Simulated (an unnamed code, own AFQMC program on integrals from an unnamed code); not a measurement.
**GeH₄+ (quartet): AFQMC on the coupled-cluster ladder, 6-31G**

Aim: compute GeH₄+ (quartet) with auxiliary-field quantum Monte Carlo on the same integrals as coupled cluster, and set the energies side by side.

The runs use the unnamed code, Gaussian basis, and an in-house AFQMC program on its integrals; all values are calculated; 6-31G, frozen cores.

Plan: Full CI; PBE (unrestricted); r2SCAN (unrestricted); PBE0 (unrestricted); B3LYP (unrestricted); wB97M-V (unrestricted); B2PLYP (unrestricted); CCSD(T) on UHF; Full CI; Full CI (sextet); CCSDT(Q) on UHF; Phaseless AFQMC, CISD trial on UHF; Phaseless AFQMC, single-determinant trial on UHF; Free-projection AFQMC, CISD trial on UHF; Phaseless AFQMC, CISD trial on UHF.

3 further runs of the same task are left out: 3 that didn't finish.

## 1. The system

The geometry is a PBE0/def2-TZVP stationary point (not a proven minimum) of the parent state, kept for this charge and spin. No spin-orbit coupling is included. The filled d shell of Ge may be among the frozen orbitals whatever the setting's name suggests; the logs give the count.

5 atoms, charge 1, spin multiplicity 4.

Atoms are counted from 1 here; the program's logs count them from 0.

Bond lengths: Ge1–H2 1.565 Å, Ge1–H3 1.565 Å, Ge1–H4 1.565 Å, Ge1–H5 1.565 Å. Angles: H2–Ge1–H3 97.5°, H2–Ge1–H4 97.5°, H2–Ge1–H5 137.7°, H3–Ge1–H4 137.7°, H3–Ge1–H5 97.5°, H4–Ge1–H5 97.5°.

## 2. Full CI

Input file in.yaml:

```yaml
crystal:
  periodic: [false, false, false]
  atoms:
    - {symbol: Ge, position_ang: [0.000000, 0.000000, 0.000000]}
    - {symbol: H, position_ang: [0.561303, 1.033925, 1.032591]}
    - {symbol: H, position_ang: [-0.569863, -1.029690, 1.032135]}
    - {symbol: H, position_ang: [-0.559224, 1.030817, -1.036818]}
    - {symbol: H, position_ang: [0.567783, -1.035053, -1.027908]}
basis:
  gaussian: {orbitals: 6-31G}
total_charge: 1
magnetization: {spin_polarized: false, initial_magnetization: 3}
correlation: {method: fci, electrons: outside_noble_gas}
```

Launch:

```
dft run in.yaml --threads 1 --pin off --events-out ev --progress --plain --max-ram 1843MiB
```

What it wrote:

```text
Functional definition: HF
  name "HF"
  cite "Fock, Z. Phys. 61, 126 (1930) doi:10.1007/BF01340294"
  parent pbe
  exchange = exact_x
  correlation = 0
664 factors; integrals over basis functions are off by at most 7.9e-8 eV
mean field evaluation 1: about -56507.7401 eV, gradient 9.6e0 eV
mean field evaluation 2: about -56507.7899 eV, gradient 9.6e0 eV
mean field evaluation 4: about -56509.1348 eV, gradient 1.8e0 eV
mean field evaluation 8: about -56509.2867 eV, gradient 2.8e-1 eV
mean field evaluation 16: about -56507.7892 eV, gradient 9.6e0 eV
mean field -56509.28944413 eV, -2076.6780836997 hartree, gradient 3.0e-6 eV, S^2 3.750000; 1 other end points of the search recorded, 0 dependent functions left out
mean field evaluation 32: about -56509.3205 eV, gradient 2.9e-1 eV
14 core orbitals not correlated: weight in the atoms' cores, before any rotation towards them, 0.998 or more for the frozen orbitals, at most 0.001 for the correlated occupied ones
reference -56509.28944413 eV, -2076.6780836997 hartree; 5, 2 occupied and 18, 21 virtual orbitals, 664 factors
state -56511.02772627 eV, -2076.7419643901 hartree
Total energy: -56511.02772627 eV, -2076.7419643901 hartree
```

It took 34 s on 1 thread of Arm Neoverse V1, shared host; peak memory 0.34 GiB.

From the report: 2,128,518 determinants, symmetry B1.

## 3. PBE (unrestricted)

in.yaml: that of step 2 with these lines changed.

```diff
@@ -11,3 +11,4 @@
 total_charge: 1
-magnetization: {spin_polarized: false, initial_magnetization: 3}
-correlation: {method: fci, electrons: outside_noble_gas}
+magnetization: {spin_polarized: true, initial_magnetization: 3}
+hamiltonian: {xc: {name: PBE}}
+output: {orbitals: {seedname: orbitals}}
```

Same command.

What it wrote:

```text
Functional definition: PBE
  name "PBE"
  cite "Perdew, Burke & Ernzerhof, Phys. Rev. Lett. 77, 3865 (1996) doi:10.1103/PhysRevLett.77.3865"
  parent pbe
  parameter kappa = 0.804
  parameter beta = 0.06672455060314922
  exchange = pbe_x(kappa = kappa, mu = beta*pi^2/3)
  correlation = pbe_c(beta = beta)
378 factors; integrals over basis functions are off by at most 3.8e-4 eV
mean field evaluation 1: about -56545.1853 eV, gradient 8.2e0 eV
mean field evaluation 2: about -56542.7071 eV, gradient 1.5e1 eV
mean field evaluation 4: about -56545.8641 eV, gradient 2.2e0 eV
mean field evaluation 8: about -56545.9352 eV, gradient 1.7e-1 eV
mean field evaluation 16: about -56545.9357 eV, gradient 8.4e-6 eV
mean field evaluation 32: about -56545.8783 eV, gradient 1.5e0 eV
mean field -56545.93569264 eV, -2078.0248084929 hartree, gradient 7.2e-6 eV, S^2 3.751208; 2 other end points of the search recorded, 0 dependent functions left out
reference -56545.93573568 eV, -2078.0248100745 hartree; 19, 16 occupied and 18, 21 virtual orbitals, 378 factors
Total energy: -56545.93573568 eV, -2078.0248100745 hartree
```

Wall time 1.9 s (1 thread of Arm Neoverse V1, shared host).

From the report: ⟨S²⟩ of the determinant 3.751 (pure quartet: 3.75).

## 4. r2SCAN (unrestricted)

in.yaml: that of step 3 with these lines changed.

```diff
@@ -12,3 +12,2 @@
 magnetization: {spin_polarized: true, initial_magnetization: 3}
-hamiltonian: {xc: {name: PBE}}
-output: {orbitals: {seedname: orbitals}}
+hamiltonian: {xc: {name: r2SCAN}}
```

The command is unchanged.

What it wrote:

```text
Functional definition: r2SCAN
  name "r2SCAN"
  cite "Furness, Kaplan, Ning, Perdew & Sun, J. Phys. Chem. Lett. 11, 8208 (2020) doi:10.1021/acs.jpclett.0c02405"
  cite "Furness, Kaplan, Ning, Perdew & Sun, J. Phys. Chem. Lett. 11, 9248 (2020) doi:10.1021/acs.jpclett.0c03077"
  parent r2scan
  parameter k0 = 0.174
  parameter k1 = 0.065
  parameter a1 = 4.9479
  exchange = r2scan_x(k0 = k0, k1 = k1, a1 = a1)
  correlation = r2scan_c
378 factors; integrals over basis functions are off by at most 3.8e-4 eV
mean field evaluation 1: about -56553.4901 eV, gradient 7.2e0 eV
mean field evaluation 2: about -56551.4495 eV, gradient 1.4e1 eV
mean field evaluation 4: about -56554.0918 eV, gradient 2.1e0 eV
mean field evaluation 8: about -56554.1673 eV, gradient 2.0e-1 eV
mean field evaluation 16: about -56554.1681 eV, gradient 2.8e-5 eV
mean field evaluation 32: about -56554.0434 eV, gradient 6.2e-1 eV
mean field -56554.16805731 eV, -2078.3273423144 hartree, gradient 2.7e-6 eV, S^2 3.751458; 3 other end points of the search recorded, 0 dependent functions left out
reference -56554.16807313 eV, -2078.3273428955 hartree; 19, 16 occupied and 18, 21 virtual orbitals, 378 factors
Total energy: -56554.16807313 eV, -2078.3273428955 hartree
```

Wall time 4.6 s (1 thread of Arm Neoverse V1, shared host).

From the report: ⟨S²⟩ of the determinant 3.751 (pure quartet: 3.75).

## 5. PBE0 (unrestricted)

in.yaml: that of step 4 with these lines changed.

```diff
@@ -12,2 +12,3 @@
 magnetization: {spin_polarized: true, initial_magnetization: 3}
-hamiltonian: {xc: {name: r2SCAN}}
+hamiltonian: {xc: {name: PBE0}}
+output: {orbitals: {seedname: orbitals}}
```

Same command.

What it wrote:

```text
Functional definition: PBE0
  name "PBE0"
  cite "Adamo & Barone, J. Chem. Phys. 110, 6158 (1999) doi:10.1063/1.478522"
  cite "Perdew, Burke & Ernzerhof, Phys. Rev. Lett. 77, 3865 (1996) doi:10.1103/PhysRevLett.77.3865"
  parent pbe
  parameter a = 0.25
  parameter kappa = 0.804
  parameter beta = 0.06672455060314922
  exchange = (1 - a)*pbe_x(kappa = kappa, mu = beta*pi^2/3) + a*exact_x
  correlation = pbe_c(beta = beta)
378 factors; integrals over basis functions are off by at most 3.8e-4 eV
mean field evaluation 1: about -56546.8110 eV, gradient 6.7e0 eV
mean field evaluation 2: about -56547.2986 eV, gradient 3.5e0 eV
mean field evaluation 4: about -56547.4534 eV, gradient 4.2e-1 eV
mean field evaluation 8: about -56547.4864 eV, gradient 5.2e-2 eV
mean field evaluation 16: about -56547.4865 eV, gradient 2.8e-4 eV
mean field -56547.48647407 eV, -2078.0817986590 hartree, gradient 4.1e-5 eV, S^2 3.751622; 0 other end points of the search recorded, 0 dependent functions left out
reference -56547.48650643 eV, -2078.0817998482 hartree; 19, 16 occupied and 18, 21 virtual orbitals, 378 factors
Total energy: -56547.48650643 eV, -2078.0817998482 hartree
```

Wall time 1.5 s (1 thread of Arm Neoverse V1, shared host).

From the report: ⟨S²⟩ of the determinant 3.752 (pure quartet: 3.75).

## 6. B3LYP (unrestricted)

in.yaml: that of step 5 with these lines changed.

```diff
@@ -12,3 +12,2 @@
 magnetization: {spin_polarized: true, initial_magnetization: 3}
-hamiltonian: {xc: {name: PBE0}}
-output: {orbitals: {seedname: orbitals}}
+hamiltonian: {xc: {name: B3LYP}}
```

Same command.

What it wrote:

```text
Functional definition: B3LYP
  name "B3LYP"
  cite "Stephens, Devlin, Chabalowski & Frisch, J. Phys. Chem. 98, 11623 (1994) doi:10.1021/j100096a001"
  cite "Becke, Phys. Rev. A 38, 3098 (1988) doi:10.1103/PhysRevA.38.3098"
  cite "Lee, Yang & Parr, Phys. Rev. B 37, 785 (1988) doi:10.1103/PhysRevB.37.785"
  cite "Vosko, Wilk & Nusair, Can. J. Phys. 58, 1200 (1980) doi:10.1139/p80-159"
  parameter a0 = 0.2
  parameter ax = 0.72
  parameter ac = 0.81
  exchange = (1 - a0 - ax)*slater_x + ax*b88_x + a0*exact_x
  correlation = (1 - ac)*vwn_rpa_c + ac*lyp_c
378 factors; integrals over basis functions are off by at most 3.8e-4 eV
mean field evaluation 1: about -56555.3694 eV, gradient 7.1e0 eV
mean field evaluation 2: about -56555.8254 eV, gradient 4.0e0 eV
mean field evaluation 4: about -56556.0117 eV, gradient 3.9e-1 eV
mean field evaluation 8: about -56556.0347 eV, gradient 2.0e-2 eV
mean field evaluation 16: about -56556.0347 eV, gradient 4.2e-4 eV
mean field -56556.03473796 eV, -2078.3959415628 hartree, gradient 5.3e-6 eV, S^2 3.752362; 1 other end points of the search recorded, 0 dependent functions left out
reference -56556.03495310 eV, -2078.3959494690 hartree; 19, 16 occupied and 18, 21 virtual orbitals, 378 factors
Total energy: -56556.03495310 eV, -2078.3959494690 hartree
```

Wall time 1.8 s (1 thread of Arm Neoverse V1, shared host).

From the report: ⟨S²⟩ of the determinant 3.752 (pure quartet: 3.75).

## 7. wB97M-V (unrestricted)

in.yaml: that of step 6 with these lines changed.

```diff
@@ -12,2 +12,3 @@
 magnetization: {spin_polarized: true, initial_magnetization: 3}
-hamiltonian: {xc: {name: B3LYP}}
+hamiltonian: {xc: {name: wB97M-V}}
+output: {orbitals: {seedname: orbitals}}
```

Launched as before.

What it wrote:

```text
Functional definition: wB97M-V
  name "wB97M-V"
  cite "Mardirossian & Head-Gordon, J. Chem. Phys. 144, 214110 (2016) doi:10.1063/1.4952647"
  cite "Becke, J. Chem. Phys. 107, 8554 (1997) doi:10.1063/1.475007"
  cite "Vydrov & Van Voorhis, J. Chem. Phys. 133, 244103 (2010) doi:10.1063/1.3521275"
  # Of w^i u^j: cxij and so on, Table III.
  parameter omega = 0.3/bohr
  parameter cx = 0.15
  parameter cx01 = 1.007
  parameter cx10 = 0.259
  parameter css00 = 0.443
  parameter css04 = -1.437
  parameter css10 = -4.535
  parameter css20 = -3.390
  parameter css43 = 4.278
  parameter cos00 = 1.000
  parameter cos10 = 1.358
  parameter cos20 = 2.924
  parameter cos21 = -8.812
  parameter cos60 = -1.390
  parameter cos61 = 9.142
  parameter b = 6.0
  parameter c = 0.01
  gx(w, u) = 1 - cx + cx01*u + cx10*w
  gss(w, u) = css00 + css04*u^4 + css10*w + css20*w^2 + css43*w^4*u^3
  gos(w, u) = cos00 + cos10*w + (cos20 + cos21*u)*w^2 + (cos60 + cos61*u)*w^6
  exchange = spin_sum(e_x_unif_sr(omega)*gx(b97_w, b97_u_x)) + cx*exact_x_sr(omega) + exact_x_lr(omega)
  correlation = spin_sum(e_c_pw_mod_same_spin*gss(b97_w, b97_u_same))
      + integral(e_c_pw_mod_opposite_spin*gos(b97_w_opposite, b97_u_opposite)) + vv10(b, c)
378 factors; integrals over basis functions are off by at most 3.8e-4 eV
116 factors; integrals over basis functions are off by at most 1.6e-5 eV
mean field evaluation 1: about -56550.1426 eV, gradient 6.6e0 eV
mean field evaluation 2: about -56550.6288 eV, gradient 2.1e0 eV
mean field evaluation 4: about -56550.7280 eV, gradient 7.2e-1 eV
mean field evaluation 8: about -56550.7708 eV, gradient 1.5e-1 eV
mean field evaluation 16: about -56550.7728 eV, gradient 1.8e-3 eV
mean field evaluation 32: about -56550.2026 eV, gradient 4.8e0 eV
mean field -56550.77279912 eV, -2078.2025688770 hartree, gradient 2.4e-5 eV, S^2 3.751770; 1 other end points of the search recorded, 0 dependent functions left out
reference -56550.77284027 eV, -2078.2025703893 hartree; 19, 16 occupied and 18, 21 virtual orbitals, 378 factors
Total energy: -56550.77284027 eV, -2078.2025703893 hartree
```

Run time: 9.5 s. Hardware: 1 thread of Arm Neoverse V1, shared host.

From the report: ⟨S²⟩ of the determinant 3.752 (pure quartet: 3.75).

## 8. B2PLYP (unrestricted)

in.yaml: that of step 7 with these lines changed.

```diff
@@ -12,3 +12,3 @@
 magnetization: {spin_polarized: true, initial_magnetization: 3}
-hamiltonian: {xc: {name: wB97M-V}}
-output: {orbitals: {seedname: orbitals}}
+hamiltonian: {xc: {name: B2PLYP}}
+correlation: {electrons: outside_noble_gas}
```

The command is unchanged.

What it wrote:

```text
Functional definition: B2PLYP
  name "B2PLYP"
  cite "Grimme, J. Chem. Phys. 124, 034108 (2006) doi:10.1063/1.2148954"
  cite "Becke, Phys. Rev. A 38, 3098 (1988) doi:10.1103/PhysRevA.38.3098"
  cite "Lee, Yang & Parr, Phys. Rev. B 37, 785 (1988) doi:10.1103/PhysRevB.37.785"
  parameter a = 0.53
  parameter c = 0.27
  exchange = (1 - a)*b88_x + a*exact_x
  correlation = (1 - c)*lyp_c + c*(mp2_os + mp2_ss)
378 factors; integrals over basis functions are off by at most 3.8e-4 eV
mean field evaluation 1: about -56541.5157 eV, gradient 6.8e0 eV
mean field evaluation 2: about -56541.5143 eV, gradient 6.8e0 eV
mean field evaluation 4: about -56542.1795 eV, gradient 1.1e0 eV
mean field evaluation 8: about -56542.2467 eV, gradient 1.5e-1 eV
mean field evaluation 16: about -56542.2478 eV, gradient 2.0e-5 eV
mean field -56542.24781021 eV, -2077.8892813131 hartree, gradient 2.4e-6 eV, S^2 3.753207; 2 other end points of the search recorded, 0 dependent functions left out
14 core orbitals not correlated: weight in the atoms' cores, before any rotation towards them, 0.996 or more for the frozen orbitals, at most 0.003 for the correlated occupied ones
reference -56542.24794604 eV, -2077.8892863048 hartree; 5, 2 occupied and 18, 21 virtual orbitals, 378 factors
second order -1.52971727 eV of doubles, -0.00000000 eV of singles
Total energy: -56542.66096970 eV, -2077.9044646444 hartree
```

Run time: 1.6 s. Hardware: 1 thread of Arm Neoverse V1, shared host.

From the report: ⟨S²⟩ of the determinant 3.753 (pure quartet: 3.75).

## 9. CCSD(T) on UHF

in.yaml: that of step 8 with these lines changed.

```diff
@@ -12,3 +12,2 @@
 magnetization: {spin_polarized: true, initial_magnetization: 3}
-hamiltonian: {xc: {name: B2PLYP}}
-correlation: {electrons: outside_noble_gas}
+correlation: {method: ccsd_t, electrons: outside_noble_gas, hamiltonian_folder: ham}
```

Same command.

What it wrote:

```text
Functional definition: HF
  name "HF"
  cite "Fock, Z. Phys. 61, 126 (1930) doi:10.1007/BF01340294"
  parent pbe
  exchange = exact_x
  correlation = 0
378 factors; integrals over basis functions are off by at most 3.8e-4 eV
mean field evaluation 1: about -56507.9536 eV, gradient 8.7e0 eV
mean field evaluation 2: about -56507.9583 eV, gradient 8.7e0 eV
mean field evaluation 4: about -56509.1047 eV, gradient 1.7e0 eV
mean field evaluation 8: about -56509.3252 eV, gradient 6.0e-2 eV
mean field evaluation 16: about -56509.0849 eV, gradient 1.7e0 eV
mean field evaluation 32: about -56509.3252 eV, gradient 3.6e-6 eV
mean field evaluation 64: about -56506.6143 eV, gradient 2.4e-2 eV
mean field evaluation 96: about -56505.5693 eV, gradient 2.7e0 eV
mean field -56509.32517202 eV, -2076.6793966755 hartree, gradient 2.4e-6 eV, S^2 3.752191; 3 other end points of the search recorded, 0 dependent functions left out
determinant -56509.32517202 eV, -2076.6793966755 hartree, with singles and doubles -56510.97437666 eV, -2076.7400038282 hartree
determinant -56506.61368280 eV, -2076.5797512844 hartree, with singles and doubles -56508.67496186 eV, -2076.6555018928 hartree
14 core orbitals not correlated: weight in the atoms' cores, before any rotation towards them, 0.997 or more for the frozen orbitals, at most 0.002 for the correlated occupied ones
reference -56509.32517202 eV, -2076.6793966755 hartree; 5, 2 occupied and 18, 21 virtual orbitals, 378 factors
second order -1.11911166 eV of doubles, -0.00000000 eV of singles
cycle   1  -1.65202402 eV  change   -8.2e-2 eV  update   1.3e-2
cycle   2  -1.65861664 eV  change   -6.6e-3 eV  update   4.6e-3
cycle   3  -1.66194158 eV  change   -3.3e-3 eV  update   1.9e-3
cycle   4  -1.66308050 eV  change   -1.1e-3 eV  update   9.6e-4
cycle   5  -1.66360909 eV  change   -5.3e-4 eV  update   5.6e-4
cycle   6  -1.66400169 eV  change   -3.9e-4 eV  update   3.0e-4
cycle   7  -1.66410002 eV  change   -9.8e-5 eV  update   1.1e-4
cycle   8  -1.66408422 eV  change    1.6e-5 eV  update   3.2e-5
cycle   9  -1.66407549 eV  change    8.7e-6 eV  update   1.0e-5
cycle  10  -1.66406999 eV  change    5.5e-6 eV  update   3.4e-6
perturbative correction -0.02709232 eV, -0.0009956242 hartree
Total energy: -56511.01633433 eV, -2076.7415457441 hartree
```

Run time: 1.2 s. Hardware: 1 thread of Arm Neoverse V1, shared host.

From the report: ⟨S²⟩ of the determinant 3.752 (pure quartet: 3.75); correlation -1.6912 eV; T1 0.025; largest double amplitude 0.08.

This run also writes the integrals to the folder ham.

## 10. Full CI

Input file in.yaml:

```yaml
hamiltonian:
  integrals:
    folder: ../ham
correlation: {method: fci}
```

Launched as before.

What it wrote:

```text
Functional definition: HF
  name "HF"
  cite "Fock, Z. Phys. 61, 126 (1930) doi:10.1007/BF01340294"
  parent pbe
  exchange = exact_x
  correlation = 0
reference -56509.32517202 eV, -2076.6793966755 hartree; 5, 2 occupied and 18, 21 virtual orbitals, 378 factors
state -56511.03070347 eV, -2076.7420738001 hartree
Total energy: -56511.03070347 eV, -2076.7420738001 hartree
```

Wall time 3.4 min (1 thread of Arm Neoverse V1, shared host); peak memory 0.84 GiB.

From the report: 8,513,197 determinants.

## 11. Full CI (sextet)

Input file in.yaml:

```yaml
crystal:
  periodic: [false, false, false]
  atoms:
    - {symbol: Ge, position_ang: [0.000000, 0.000000, 0.000000]}
    - {symbol: H, position_ang: [0.561303, 1.033925, 1.032591]}
    - {symbol: H, position_ang: [-0.569863, -1.029690, 1.032135]}
    - {symbol: H, position_ang: [-0.559224, 1.030817, -1.036818]}
    - {symbol: H, position_ang: [0.567783, -1.035053, -1.027908]}
basis:
  gaussian: {orbitals: 6-31G}
total_charge: 1
magnetization: {spin_polarized: false, initial_magnetization: 5}
correlation: {method: fci, electrons: outside_noble_gas}
```

Launched as before.

What it wrote:

```text
Functional definition: HF
  name "HF"
  cite "Fock, Z. Phys. 61, 126 (1930) doi:10.1007/BF01340294"
  parent pbe
  exchange = exact_x
  correlation = 0
664 factors; integrals over basis functions are off by at most 7.9e-8 eV
mean field evaluation 1: about -56500.7467 eV, gradient 1.0e1 eV
mean field evaluation 2: about -56500.8212 eV, gradient 1.0e1 eV
mean field evaluation 4: about -56502.0853 eV, gradient 7.9e-1 eV
mean field evaluation 8: about -56502.0923 eV, gradient 2.0e-1 eV
mean field -56502.09263298 eV, -2076.4136057679 hartree, gradient 3.8e-6 eV, S^2 8.750000; 0 other end points of the search recorded, 0 dependent functions left out
mean field evaluation 16: about -56502.0410 eV, gradient 3.3e0 eV
mean field evaluation 32: about -56502.1815 eV, gradient 8.1e-2 eV
14 core orbitals not correlated: weight in the atoms' cores, before any rotation towards them, 0.998 or more for the frozen orbitals, at most 0.001 for the correlated occupied ones
reference -56502.09263298 eV, -2076.4136057679 hartree; 6, 1 occupied and 17, 22 virtual orbitals, 664 factors
state -56503.61778822 eV, -2076.4696541894 hartree
Total energy: -56503.61778822 eV, -2076.4696541894 hartree
```

It took 17 s on 1 thread of Arm Neoverse V1, shared host.

From the report: 584,378 determinants, symmetry A2.

(Continued in part 2 of 2.)
